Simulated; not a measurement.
**F₂ on a C(101) slab cut from the P6_3/mmc phase: bond length against height over the surface**

A grid of calculations on F₂ on a C(101) slab cut from the P6_3/mmc phase (20 atoms of substrate and one adsorbate in a 2 × 1 cell), to see where the energy is lowest and how it rises around there.

A COD entry behind a cell of this session may itself be a prediction, so a difference from it is no test against experiment.

Program: an electronic-structure code. Level of theory: DFT PBE, scalar-relativistic, plane waves, PAW. These are calculated values, not measurements.

16 further runs of the same task are left out: 16 set aside as unsound or not needed. Runs told in other sessions of the task aren't counted.

## (1) Starting point

The structure is hexagonal, space group P6_3/mmc (No. 194). Conventional cell: a = 2.512 Å, b = 2.512 Å, c = 4.180 Å, α = 90.00°, β = 90.00°, γ = 120.00°. C (site symmetry 3m) is surrounded by 4 C at 1.54 to 1.57 Å.

As a file:

```
CELL_PARAMETERS angstrom
2.51158 0.00000 0.00000
-1.25579 2.17509 0.00000
0.00000 0.00000 4.18032
ATOMIC_POSITIONS crystal
C 0.33333 0.66667 0.06273
C 0.66667 0.33333 0.56273
C 0.33333 0.66667 0.43727
C 0.66667 0.33333 0.93727
```

This cell was relaxed beforehand with the same method: volume 5.71 Å³/atom, gap on the mesh 3.36 eV.

## (2) The clean substrate in the cell of the map

A dipole layer in the vacuum cancels the field that periodic copies would set up if the slab's two faces differ.

File input.yaml:

```yaml
crystal:
  lattice:
    - [5.0231639039, 0.0, 0.0]
    - [-1.255790976, 4.7123390274, 0.0]
    - [0.0, 0.0, 22.5881796767]
  atoms:
    - { symbol: C, position: [0.1817270501, 0.7269082003, 0.1770837694] }
    - { symbol: C, position: [0.6817270501, 0.7269082003, 0.1770837694] }
    - { symbol: C, position: [0.4247982874, 0.6991931497, 0.2162749884] }
    - { symbol: C, position: [0.9247982874, 0.6991931497, 0.2162749884] }
    - { symbol: C, position: [0.0586753989, 0.2347015955, 0.2305120015] }
    - { symbol: C, position: [0.5586753989, 0.2347015955, 0.2305120015] }
    - { symbol: C, position: [0.3511126074, 0.4044504294, 0.2482688348] }
    - { symbol: C, position: [0.8511126074, 0.4044504294, 0.2482688348] }
    - { symbol: C, position: [0.4849897188, 0.9399588753, 0.2625058479] }
    - { symbol: C, position: [0.9849897188, 0.9399588753, 0.2625058479] }
    - { symbol: C, position: [0.2292626794, 0.9170064995, 0.3042179586] }
    - { symbol: C, position: [0.7292626794, 0.9170064995, 0.3042179586] }
    - { symbol: C, position: [0.3665495776, 0.4663725102, 0.3154390383] }
    - { symbol: C, position: [0.8665495776, 0.4663725102, 0.3154390383] }
    - { symbol: C, position: [0.1543040089, 0.6171751838, 0.3306208361] }
    - { symbol: C, position: [0.6543040089, 0.6171751838, 0.3306208361] }
    - { symbol: C, position: [0.2933854647, 0.173795389, 0.3493247102] }
    - { symbol: C, position: [0.7933854647, 0.173795389, 0.3493247102] }
    - { symbol: C, position: [0.0625066311, 0.2503426681, 0.3802068073] }
    - { symbol: C, position: [0.5625066311, 0.2503426681, 0.3802068073] }
basis:
  ecutwfc: 420
kpoints:
  mp_grid: { grid: [6, 6, 1] }
hamiltonian:
  xc: pbe
  pseudopotentials: { kind: paw, paw: { folder: soft_1 } }
scf:
  occupations: { method: gaussian, width: 0.05 }
output:
  forces: true
  eigenvalues: true
efield:
  axis: 3
  dipole_correction: true
  ramp_width: 0.04
```

On the command line:

```console
$ dft run input.yaml --threads 2 --pin off --max-ram 6144MiB --backend cpu --events-out ev --progress --plain --runs-dir out
```

Output:

```text
Warning: RAYON_NUM_THREADS=2 ignored (pool sized by the plan → 2); use --threads N
Engine: dft, aarch64-unknown-linux-gnu
Pseudopotentials: kind: paw
Pseudopotential: C, paw, valence charge 4, recommended cutoff 420 eV (normal), <dir>
Functional definition: PBE
  parameter kappa = 0.804
  parameter beta = 0.06672455060314922
  exchange = pbe_x(kappa = kappa, mu = beta*pi^2/3)
  correlation = pbe_c(beta = beta)
Crystal: 20 atoms, lattice volume = 534.681 Å³
Basis set: ecut = 420 eV, 10443 PW (Γ), exchange–correlation on 72×72×320 points (8 copies of the dense FFT grid, shifted against one another)
Bands: 60, of which v1, the nominal top of the filled ones, is band 40 counted from 1 (39 counted from 0)
Symmetry: 2 space group operations
Space group: P1 (ITA 1), of the structure as read, at distance tolerance 8.1e-5 Å
k-points: 20 of 36 (time reversal used)
Non-local potential: C, projectors of the file, l = 0: 2, l = 1: 2, l = 2: 1
PAW form: soft (Blöchl's): semilocal exchange-correlation on the pseudo side does not see the compensation charge
PAW one-centre angular grid: C, 110 points (default); XC on 64 Gauss nodes
Initial density: superposition of atomic densities (neutral atoms: chi_scale 0, normalization atom)
Initial wavefunctions: pseudopotential atomic-orbital guess
Functional: x = pbe(κ = 0.804, μ = 0.2195149727645171), c = pbe(β = 0.06672455060314922)
SCF iter   1: F=—  HF=-4998.584449 eV  |F-HF|=—  |Δ(HF+E_count)|=         —  Δρ=6.32e-2  dr2=1.82e1  ethr=3.10e-3  p=0.000 e·Å  D=7.83e-8 V/Å  ΔV_dip=-0.00 eV  dr2_dipole=6.43e-1  V_vac-E_F(+/−)=8.25/8.25 eV  ⟨swp⟩=9.1  Hψ=7447  notcnv=0  defer=98
efield: sawtooth ramp at fractional position 0.7586 (placed from the atoms, in the widest stretch of the axis that holds none; the zero of the levels goes with the place), width 0.0400; the density the first Hamiltonian is built on has a dipole p = 0.000 e·Å; the dipole correction subtracts the counter field D = 7.83e-8 V/Å, which shifts the + side's vacuum level by -0.00 eV against the − side's; the planar-averaged density in the ramp window peaks in size at 1.2e-7 e/Å³
preconditioner: auto → LDOS  [metal: Δε(μ)=0.022 eV  Ē_g=14.449 eV  σ=0.050 eV  W_gap=0.24  n_scr=76 (ndim 8)  ℏωp=14.4 eV  f_vac=0.671  D(μ)=13.00/eV (n_scr^D=78)  β→1.0]
SCF iter   2: F=—  HF=-4993.305450 eV  |F-HF|=—  |Δ(HF+E_count)|=    5.28e0  Δρ=1.89e-2  dr2=4.10e0  ethr=3.10e-3  p=0.094 e·Å  D=3.17e-2 V/Å  ΔV_dip=-0.72 eV  dr2_dipole=7.39e-1  V_vac-E_F(+/−)=7.09/7.81 eV  ⟨swp⟩=4.0  Hψ=3124  notcnv=0  defer=280
SCF iter   3: F=—  HF=-4993.258410 eV  |F-HF|=—  |Δ(HF+E_count)|=   4.70e-2  Δρ=6.69e-3  dr2=3.66e-1  ethr=3.10e-3  p=0.143 e·Å  D=4.84e-2 V/Å  ΔV_dip=-1.09 eV  dr2_dipole=1.98e-2  V_vac-E_F(+/−)=6.51/7.60 eV  ⟨swp⟩=2.9  Hψ=1825  notcnv=0  defer=280
SCF iter   4: F=—  HF=-4993.252250 eV  |F-HF|=—  |Δ(HF+E_count)|=   6.16e-3  Δρ=4.55e-3  dr2=3.54e-1  ethr=4.58e-4  p=0.153 e·Å  D=5.19e-2 V/Å  ΔV_dip=-1.17 eV  dr2_dipole=7.58e-2  V_vac-E_F(+/−)=6.27/7.44 eV  ⟨swp⟩=3.0  Hψ=2190  notcnv=0  defer=280
SCF iter   5: F=—  HF=-4993.229132 eV  |F-HF|=—  |Δ(HF+E_count)|=   2.31e-2  Δρ=1.91e-3  dr2=6.45e-2  ethr=4.42e-4  p=0.165 e·Å  D=5.60e-2 V/Å  ΔV_dip=-1.26 eV  dr2_dipole=1.43e-2  V_vac-E_F(+/−)=6.10/7.36 eV  ⟨swp⟩=2.0  Hψ=1041  notcnv=0  defer=280
SCF iter   6: F=—  HF=-4993.226073 eV  |F-HF|=—  |Δ(HF+E_count)|=   3.06e-3  Δρ=1.05e-3  dr2=1.73e-2  ethr=8.07e-5  p=0.170 e·Å  D=5.77e-2 V/Å  ΔV_dip=-1.30 eV  dr2_dipole=3.40e-3  V_vac-E_F(+/−)=6.00/7.30 eV  ⟨swp⟩=1.9  Hψ=1078  notcnv=0  defer=280
SCF iter   7: F=—  HF=-4993.225852 eV  |F-HF|=—  |Δ(HF+E_count)|=   2.20e-4  Δρ=4.48e-4  dr2=3.30e-3  ethr=2.16e-5  p=0.171 e·Å  D=5.79e-2 V/Å  ΔV_dip=-1.31 eV  dr2_dipole=5.43e-4  V_vac-E_F(+/−)=5.97/7.28 eV  ⟨swp⟩=2.0  Hψ=1387  notcnv=0  defer=280
SCF iter   8: F=—  HF=-4993.225773 eV  |F-HF|=—  |Δ(HF+E_count)|=   7.93e-5  Δρ=1.66e-4  dr2=4.64e-4  ethr=4.12e-6  p=0.170 e·Å  D=5.77e-2 V/Å  ΔV_dip=-1.30 eV  dr2_dipole=4.58e-5  V_vac-E_F(+/−)=5.98/7.28 eV  ⟨swp⟩=1.6  Hψ=1075  notcnv=0  defer=280
SCF iter   9: F=—  HF=-4993.225802 eV  |F-HF|=—  |Δ(HF+E_count)|=   2.90e-5  Δρ=4.15e-5  dr2=2.27e-5  ethr=5.80e-7  p=0.170 e·Å  D=5.76e-2 V/Å  ΔV_dip=-1.30 eV  dr2_dipole=2.76e-6  V_vac-E_F(+/−)=5.99/7.29 eV  ⟨swp⟩=2.4  Hψ=1453  notcnv=0  defer=280
SCF iter  10: F=—  HF=-4993.225936 eV  |F-HF|=—  |Δ(HF+E_count)|=   1.34e-4  Δρ=2.16e-5  dr2=5.68e-6  ethr=2.84e-8  p=0.170 e·Å  D=5.77e-2 V/Å  ΔV_dip=-1.30 eV  dr2_dipole=1.28e-8  V_vac-E_F(+/−)=5.99/7.29 eV  ⟨swp⟩=2.2  Hψ=1690  notcnv=0  defer=280
SCF iter  11: F=—  HF=-4993.225937 eV  |F-HF|=—  |Δ(HF+E_count)|=   5.53e-7  Δρ=8.05e-6  dr2=4.90e-7  ethr=7.10e-9  p=0.170 e·Å  D=5.77e-2 V/Å  ΔV_dip=-1.30 eV  dr2_dipole=5.45e-9  V_vac-E_F(+/−)=5.99/7.29 eV  ⟨swp⟩=2.5  Hψ=1563  notcnv=0  defer=280
SCF iter  12: F=—  HF=-4993.225937 eV  |F-HF|=—  |Δ(HF+E_count)|=   4.74e-7  Δρ=4.50e-6  dr2=2.41e-7  ethr=1.25e-10  p=0.171 e·Å  D=5.77e-2 V/Å  ΔV_dip=-1.30 eV  dr2_dipole=1.60e-8  V_vac-E_F(+/−)=5.99/7.29 eV  ⟨swp⟩=36.1  Hψ=12733  notcnv=0
SCF iter  13: F=-4993.225937 eV  HF=-4993.225937 eV  |F-HF|=7.63e-8  |Δ(HF+E_count)|=   6.11e-8  Δρ=2.30e-6  dr2=4.83e-8  ethr=1.25e-10  p=0.171 e·Å  D=5.77e-2 V/Å  ΔV_dip=-1.30 eV  dr2_dipole=8.27e-10  V_vac-E_F(+/−)=5.99/7.29 eV  ⟨swp⟩=8.3  Hψ=5625  notcnv=0
SCF 1 converged in 13 iterations: F = -4993.225937 eV  dr2 = 4.83e-8
SCF converged after 13 iterations
Free energy (F): -4993.225937 eV
Harris-Foulkes:  -4993.225937 eV  (|F-HF|=7.63e-8)
Internal energy: -4993.214344 eV  (E = F + TS)
E sigma→0 (E₀):  -4993.220141 eV
Entropy (-TS):   -0.011593 eV (-0.580 meV/atom)
Fermi energy:    -2.281504 eV
Dipole field:    D = 0.057732 V/Å  (p = 0.170589 e·Å, saw-weighted, corrected)
Work function:   Φ+ = 5.9893 eV   Φ− = 7.2934 eV
Levels:          The Fermi level and band energies are counted from a zero that moves with the ramp; work functions are not
--- Per-component energies (eV) ---
  E_band       = -858.338118
  E_kinetic    = 1729.668954
  E_local      = -57483.088917  (includes V_loc(G=0)·N_el)
  E_nonlocal   = 470.110547
  E_hartree    = 27860.649726
  E_xc         = -932.319323
  E_vxc        = -1148.534557  (∫ρ·V_xc dr)
  E_paw        = -1993.984883  (= ΣΔE_a)
  E_vpaw       = -147.529900  (= ΣTr[D̂ρ^β])
  E_aug_tail   = 0.000374  (compensation charges beyond the density's cutoff)
  E_efield     = 0.004924  (sawtooth field / dipole correction)
  E_vefield    = -0.282282  (∫n·V_field dr)
  E_ewald      = 25355.744254
  E_smearing   = -0.011593  (= −TS)
  E_closure    = -0.000000  (closes the sum)
  Σ components = -4993.225937   (vs F -4993.225937, Δ=0.00e0)
--- Forces (eV/Å), atoms counted from 1 ---
  atom   1  C      0.00015365    -0.72112199     2.42384317
  atom   2  C      0.00015365    -0.72112199     2.42384317
  atom   3  C      0.00604314    -0.08795041    -1.73038471
  atom   4  C      0.00604314    -0.08795041    -1.73038471
  atom   5  C     -0.00709239     1.21078951     2.44091784
  atom   6  C     -0.00709239     1.21078951     2.44091784
  atom   7  C      0.00547761    -1.99864539    -3.74842738
  atom   8  C      0.00547761    -1.99864539    -3.74842738
  atom   9  C     -0.00277415     1.56114952     0.53620054
  atom  10  C     -0.00277415     1.56114952     0.53620054
  atom  11  C     -0.00145621     0.03628544    -0.01885591
  atom  12  C     -0.00145621     0.03628544    -0.01885591
  atom  13  C      0.00282550     0.04556015     0.08238552
  atom  14  C      0.00282550     0.04556015     0.08238552
  atom  15  C     -0.00335530     0.00127877     0.02350360
  atom  16  C     -0.00335530     0.00127877     0.02350360
  atom  17  C      0.00077414    -0.08918218    -0.01778376
  atom  18  C      0.00077414    -0.08918218    -0.01778376
  atom  19  C     -0.00059617     0.04176653     0.00862568
  atom  20  C     -0.00059617     0.04176653     0.00862568
  max |Σ_I F_I| component: 1.40e-4 eV/Å
--- Band table (eV; the first three rows and the last of 20) ---
  k-point 0: bands = ["-23.3340", "-20.6853", "-19.1222", "-18.3757", "-18.1558", "-17.9520", "-17.2630", "-17.0063", "-16.0631", "-15.5818", "-14.6343", "-14.0754", "-13.9843", "-13.6360", "-12.5147", "-12.2896", "-11.9619", "-11.6147", "-10.1530", "-9.9935", "-9.6924", "-8.9020", "-8.3697", "-8.2438", "-8.1740", "-7.6157", "-6.9495", "-6.9282", "-6.6286", "-6.4756", "-5.7305", "-5.2942", "-5.2641", "-4.9287", "-4.3232", "-3.1709", "-3.0779", "-3.0689", "-2.9089", "-2.3755", "-2.3549", "-1.6154", "-1.1655", "-0.3683", "-0.1148", "-0.0992", "2.8269", "3.3254", "3.6446", "3.8023", "4.0545", "4.3892", "4.4546", "4.5895", "4.6358", "4.7585", "4.9179", "4.9236", "5.4854", "5.4905"]
  k-point 1: bands = ["-23.2062", "-20.7126", "-19.3153", "-19.1544", "-17.9336", "-17.8452", "-17.3636", "-16.4455", "-15.9762", "-15.5142", "-14.4842", "-14.1377", "-13.9783", "-13.4750", "-12.7785", "-12.4869", "-11.7710", "-11.1019", "-10.1178", "-9.9528", "-9.6967", "-8.7690", "-8.5715", "-8.3920", "-8.3025", "-7.7246", "-7.2280", "-6.8540", "-6.7307", "-6.4647", "-5.8047", "-5.1216", "-5.1094", "-4.8747", "-4.6707", "-3.2159", "-3.1616", "-3.0248", "-2.9182", "-2.4700", "-2.4176", "-1.5703", "-1.1421", "-0.4881", "-0.2510", "-0.1270", "2.7452", "3.5148", "3.8106", "3.8470", "4.3237", "4.5150", "4.5587", "4.5970", "4.6668", "4.7693", "4.9222", "5.3709", "5.5543", "5.6780"]
  k-point 2: bands = ["-22.8485", "-21.1330", "-19.7395", "-19.1543", "-18.3469", "-17.9340", "-17.3635", "-15.9762", "-15.5139", "-15.2926", "-14.4844", "-13.9857", "-13.9776", "-13.4752", "-12.7789", "-12.4623", "-11.1020", "-10.5652", "-10.1175", "-9.9528", "-9.7668", "-8.7692", "-8.6447", "-8.6085", "-8.5717", "-8.3527", "-7.7246", "-6.8539", "-6.5187", "-6.4647", "-6.1958", "-5.7221", "-4.8748", "-4.7719", "-4.1600", "-3.6065", "-3.1616", "-2.9182", "-2.8901", "-2.5355", "-2.4698", "-1.4050", "-1.1421", "-0.8596", "-0.5424", "-0.1271", "2.7067", "3.8479", "3.8540", "4.0684", "4.5141", "4.6976", "4.7688", "4.9508", "5.0140", "5.1762", "5.2444", "5.5544", "5.8934", "5.9483"]
  k-point 19: bands = ["-21.6175", "-21.6175", "-20.1899", "-20.1899", "-18.6431", "-18.6431", "-17.4456", "-17.4456", "-14.1410", "-14.1410", "-13.9745", "-13.9745", "-12.1946", "-12.1946", "-11.4396", "-11.4396", "-10.6885", "-10.6885", "-10.2142", "-10.2142", "-9.2616", "-9.2616", "-8.9575", "-8.9575", "-8.3277", "-8.3277", "-8.0829", "-8.0829", "-7.6577", "-7.6577", "-7.2549", "-7.2549", "-6.3980", "-6.3980", "-3.9958", "-3.9958", "-2.8300", "-2.8300", "-2.4596", "-2.4596", "-1.6931", "-1.6931", "-1.0503", "-1.0503", "-0.4458", "-0.4458", "3.5464", "3.5464", "4.4808", "4.4808", "5.1748", "5.1748", "5.7489", "5.7489", "6.1085", "6.1085", "6.2655", "6.2655", "6.5459", "6.5459"]
```

Wall time 48 s (2 threads of Arm Neoverse V1, shared host); peak memory 0.95 GiB.

From the log: work function 5.99 eV (top face), 7.29 eV (bottom face); dipole along +c 0.171 e·Å per cell.

Plane-averaged electrostatic potential energy of an electron across the slab, counted from the Fermi level:

(z (Å), V (eV)): (0.00, 7.29), (0.28, 7.29), (0.56, 7.29), (0.85, 7.29), (1.13, 7.29), (1.41, 7.29), (1.69, 7.28), (1.98, 7.25), (2.26, 7.20), (2.54, 7.07), (2.82, 6.76), (3.11, 6.01), (3.39, 4.13), (3.95, -2.62), (4.24, -3.55), (4.52, -4.88), (4.80, -8.65), (5.08, -12.40), (5.36, -13.92), (5.65, -13.48), (5.93, -10.78), (6.21, -7.07), (6.49, -6.83), (6.78, -10.92), (7.06, -14.83), (7.34, -15.23), (7.62, -13.22), (7.91, -10.06), (8.19, -7.55), (8.47, -5.50), (8.75, -2.87), (9.04, 0.87), (9.32, 3.94), (9.60, 5.14), (9.88, 5.63), (10.16, 5.84), (10.45, 5.93), (11.01, 5.98), (11.29, 5.98), (11.58, 5.99), (11.86, 5.99), (12.14, 5.99), (12.42, 5.99), (12.71, 5.99), (12.99, 5.99), (13.27, 5.99), (13.55, 5.99), (13.84, 5.99), (14.12, 5.99), (14.40, 5.99)

## (3) Plan of the scan

Atoms count from 1 in the order of the input.

F2 lies flat over one site of a rigid substrate while its bond length and height are varied.

First coordinate, distance F21-F22: 8 values from 1.320 to 2.966 Å. Second coordinate, height of the F2 axis above the plane of C19: 8 values from 0.80 to 3.60 Å.

Nothing else is relaxed. Points are written as (first, second).

Below, 8 of the grid's runs; all are launched alike.

## (4) Point (1.320 Å, 0.80 Å)

input.yaml, as its differences from that of step 2:

```diff
@@ -26,2 +26,4 @@
     - { symbol: C, position: [0.5625066311, 0.2503426681, 0.3802068073] }
+    - { symbol: F, position: [-0.0880058282, 1.173795389, 0.4156235611] }
+    - { symbol: F, position: [0.1747767577, 1.173795389, 0.4156235611] }
 basis:
```

On the command line:

```console
$ dft run input.yaml --threads 2 --pin off --max-ram 6144MiB --backend cpu --events-out ev --progress --plain --runs-dir out
```

Output, cut to the lines that bear on the results:

```text
Warning: RAYON_NUM_THREADS=2 ignored (pool sized by the plan → 2); use --threads N
[...]
Pseudopotentials: kind: paw
Pseudopotential: C, paw, valence charge 4, recommended cutoff 420 eV (normal), <dir>
Pseudopotential: F, paw, valence charge 7, recommended cutoff 420 eV (normal), <dir>
Functional definition: PBE
[...]
Crystal: 22 atoms, lattice volume = 534.681 Å³
Basis set: ecut = 420 eV, 10443 PW (Γ), exchange–correlation on 72×72×320 points (8 copies of the dense FFT grid, shifted against one another)
Bands: 69, of which v1, the nominal top of the filled ones, is band 47 counted from 1 (46 counted from 0)
Symmetry: 1 space group operations
Space group: P1 (ITA 1), of the structure as read, at distance tolerance 8.1e-5 Å
k-points: 20 of 36 (time reversal used)
[...]
SCF converged after 16 iterations
Free energy (F): -6585.444355 eV
[...]
E sigma→0 (E₀):  -6585.441291 eV
Entropy (-TS):   -0.006130 eV (-0.279 meV/atom)
Fermi energy:    -0.662347 eV
Dipole field:    D = 0.176994 V/Å  (p = 0.522988 e·Å, saw-weighted, corrected)
Work function:   Φ+ = 3.1607 eV   Φ− = 7.1587 eV
Levels:          The Fermi level and band energies are counted from a zero that moves with the ramp; work functions are not
[...]
--- Forces (eV/Å), atoms counted from 1 ---
  atom   1  C      0.00282303    -0.78318175     2.46254271
  atom   2  C     -0.00187394    -0.67997862     2.29367614
  atom   3  C     -0.02144290    -0.05335628    -1.61390959
  atom   4  C      0.04535248    -0.09432384    -1.82751725
  atom   5  C      0.01459148     1.35451772     2.67100906
  atom   6  C     -0.05986338     1.44873742     2.22650404
  atom   7  C      0.08486742    -2.06449924    -3.51125497
  atom   8  C     -0.05258905    -2.08129346    -3.50131158
[...]
--- Band table (eV; the first three rows and the last of 20) ---
[...]
```

It took 79 s on 2 threads of Arm Neoverse V1, shared host; peak memory 1.1 GiB.

From the log: work function 3.16 eV (top face), 7.16 eV (bottom face); dipole along +c 0.523 e·Å per cell.

## (5) The run at (2.027 Å, 0.80 Å)

input.yaml, as its differences from that of step 4:

```diff
@@ -26,4 +26,4 @@
     - { symbol: C, position: [0.5625066311, 0.2503426681, 0.3802068073] }
-    - { symbol: F, position: [-0.0880058282, 1.173795389, 0.4156235611] }
-    - { symbol: F, position: [0.1747767577, 1.173795389, 0.4156235611] }
+    - { symbol: F, position: [-0.158379801, 1.173795389, 0.4156235611] }
+    - { symbol: F, position: [0.2451507305, 1.173795389, 0.4156235611] }
 basis:
```

On the command line:

```console
$ dft run input.yaml --threads 2 --pin off --max-ram 6144MiB --backend cpu --events-out ev --progress --plain --runs-dir out
```

Output, cut to the lines that bear on the results:

```text
Warning: RAYON_NUM_THREADS=2 ignored (pool sized by the plan → 2); use --threads N
[...]
Pseudopotentials: kind: paw
Pseudopotential: C, paw, valence charge 4, recommended cutoff 420 eV (normal), <dir>
Pseudopotential: F, paw, valence charge 7, recommended cutoff 420 eV (normal), <dir>
Functional definition: PBE
[...]
Crystal: 22 atoms, lattice volume = 534.681 Å³
Basis set: ecut = 420 eV, 10443 PW (Γ), exchange–correlation on 72×72×320 points (8 copies of the dense FFT grid, shifted against one another)
Bands: 69, of which v1, the nominal top of the filled ones, is band 47 counted from 1 (46 counted from 0)
Symmetry: 1 space group operations
Space group: P1 (ITA 1), of the structure as read, at distance tolerance 8.1e-5 Å
k-points: 20 of 36 (time reversal used)
[...]
SCF converged after 12 iterations
Free energy (F): -6595.415988 eV
[...]
E sigma→0 (E₀):  -6595.412588 eV
Entropy (-TS):   -0.006798 eV (-0.309 meV/atom)
Fermi energy:    -0.823478 eV
Dipole field:    D = 0.152173 V/Å  (p = 0.449645 e·Å, saw-weighted, corrected)
Work function:   Φ+ = 3.6869 eV   Φ− = 7.1241 eV
Levels:          The Fermi level and band energies are counted from a zero that moves with the ramp; work functions are not
[...]
--- Forces (eV/Å), atoms counted from 1 ---
  atom   1  C     -0.02587606    -0.80821492     2.44514364
  atom   2  C      0.01870199    -0.66453848     2.26601455
  atom   3  C     -0.03903974    -0.04331419    -1.67461610
  atom   4  C      0.06285426    -0.07386496    -1.85296766
  atom   5  C      0.01449942     1.35805226     2.53884722
  atom   6  C     -0.05758422     1.39622900     2.21234910
  atom   7  C     -0.00701762    -1.98341198    -3.37854189
  atom   8  C      0.04455569    -2.01154336    -3.30871164
[...]
--- Band table (eV; the first three rows and the last of 20) ---
[...]
```

It took 51 s on 2 threads of Arm Neoverse V1, shared host; peak memory 1.1 GiB.

From the log: work function 3.69 eV (top face), 7.12 eV (bottom face); dipole along +c 0.450 e·Å per cell.

[end of part 1 of 2]
